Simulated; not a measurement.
# YCo5: magnetic states, part 3 of 3

The task, for YCo5: compare magnetic states.

DFT PBE+U, scalar-relativistic, plane waves, PAW. Earlier steps stand in the parts before.

### 5 Single point: no spin

Input file input.yaml:

```yaml
crystal:
  lattice:
    - [4.945, 0.0, 0.0]
    - [-2.4725, 4.2824956217, 0.0]
    - [0.0, 0.0, 3.968]
  atoms:
    - { symbol: "Y", position: [0.0, 0.0, 0.0] }
    - { symbol: Co, position: [0.3333333333, 0.6666666667, 0.0] }
    - { symbol: Co, position: [0.6666666667, 0.3333333333, 0.0] }
    - { symbol: Co, position: [0.5, 0.0, 0.5] }
    - { symbol: Co, position: [0.5, 0.5, 0.5] }
    - { symbol: Co, position: [0.0, 0.5, 0.5] }
scf:
  occupations: { method: gaussian, width: 0.05 }
output:
  forces: true
  stress: true
  write_density: true
  write_potential: true
  elf: true
  volumetric_format: npy
hamiltonian:
  hubbard: { sites: [{ species: Co, l: d, u_eff: 1.0 }] }
  xc: pbe
kpoints:
  mp_grid: { grid: [12, 12, 14] }
```

Run with:

```sh
> dft run input.yaml --threads 4 --pin off --max-ram 8192MiB --backend cpu --events-out ev --progress --plain --runs-dir out
```

Output (excerpt; [...] marks lines left out):

```text
Warning: RAYON_NUM_THREADS=4 ignored (pool sized by the plan → 4); use --threads N
Y: projections on atomic orbitals take those of the free atom [Ar 3d10] 4s2 4p6 4d1 5s2, of charge +0.00 (hamiltonian.pseudopotentials.projection_atoms); the dataset's partial waves leave at most 3.7e-6 of an orbital's norm unspanned inside its sphere
[...]
  atom   3  Co     0.00000000    -0.00000000     0.00000000
  atom   4  Co     0.00000000     0.00000000     0.00000000
  atom   5  Co     0.00000000    -0.00000000     0.00000000
  atom   6  Co    -0.00000000     0.00000000     0.00000000
[...]
--- Stress (GPa, compression-positive) ---
       -8.567834       0.000000       0.000000
       -0.000000      -8.567834       0.000000
        0.000000       0.000000     -11.090300
  P = ⅓ Tr σ = -9.4087 GPa (-94.087 kbar)
--- Band table (eV; the first three rows and the last of 152) ---
[...]
Occupation matrices written to <dir>
```

Run time: 13 s. Hardware: 4 threads of Intel Xeon Platinum 8559C (Emerald Rapids), shared host; peak memory 1.3 GiB.

Density in a lattice plane of the grid's cell (edges 4.94 and 4.94 Å, at 0.000 of the third edge), which holds Y and Co.

Ten even steps from '0' (0.16 e/Å³) to '9' (46.28 e/Å³):
```
000000000000000000000000
000000000000000000000000
000000000000000000000000
000000000000000000000000
000000012321000000000000
000000148731000000000000
000001389620000000000000
000001354200000000000000
000000111000000000000000
000000000000000000000000
000000000000000011100000
000000000000000245310000
000000000000002698310000
000000000000013784100000
000000000000012321000000
000000000000000000000000
000000000000000000000000
000000000000000000000000
000000000000000000000000
000000000000000000000000
```
Columns run along the first of these edges and rows up along the second, over one cell in 24 and 20 even steps from the bottom left corner. Atoms in the plane (fractional): Y at (0.00, 0.00), Co at (0.33, 0.67), Co at (0.67, 0.33).

ELF in the same plane.

Ten even steps from ' ' (0.11) to '@' (0.97):
```
++##%%##==    ..................    ..++%%%%##++
%%%%##==..    ....          ....    ::**%%%%%%##
%%**--      ..  ........    ....    ..++##%%%%%%
==..      ......::----::........    ..--++******
      ......::==##%%##==::......        ..::....
  ........::++%%@@@@%%==..  ......              
......  ..==##@@@@@@**::............        ....
::..    ::==%%@@%%**--..  ..::::..............::
::..    ..--++++==::..  ........    ....    ....
::..    ....::....    ......    ....::....    ..
::....    ....    ........  ..::==++++--..    ..
::::..............::::..  ..--**%%@@%%==::    ..
......        ............::**@@@@@@##==..  ....
                ......  ..==%%@@@@%%++::........
  ....::..        ......::==##%%##==::......    
==******++--..    ........::----::......      ..
%%%%%%%%##++..    ....    ........  ..      --**
%%##%%%%%%**::    ....          ....    ..==##%%
++++##%%%%++..    ..................    ==##%%##
::==##%%##--    ..::::::::::::::..    --##%%##==
```
Columns run along the first of these edges and rows up along the second, over one cell in 24 and 20 even steps from the bottom left corner. Atoms in the plane (fractional): Y at (0.00, 0.00), Co at (0.33, 0.67), Co at (0.67, 0.33).

Both are smooth fields of the valence electrons: close to the nuclei they are not physical.

### 6 The runs side by side

This closing draws on all 3 parts.

| step | volume (Å³/atom) | pressure (GPa) | energy above the lowest (meV/atom) | gap on the mesh (eV) | moment (μB/cell) | largest site moment (μB) | time |
| --- | --- | --- | --- | --- | --- | --- | --- |
| 2 | 14.01 | -0.8 | 0.0 | 0.00 | 7.44 | 1.70 | 61 s |
| 3 | 13.62 | 3.5 | 3.1 | 0.00 | 7.36 | 1.67 | 55 s |
| 4 | 12.93 | 13.0 | 37.6 | 0.00 | 7.22 | 1.62 | 52 s |
| 5 | 14.01 | -9.4 | 238.3 | 0.00 | 0.00 | 0.00 | 13 s |

**Reading.** Among the states tried with PBE+U (U: Co 1 eV), step 2 (moments −+++++) is lowest, 238.3 meV/atom under the next distinct state, step 5; cells and meshes that differ add noise of their own. The magnetic state reached may not be the lowest one.
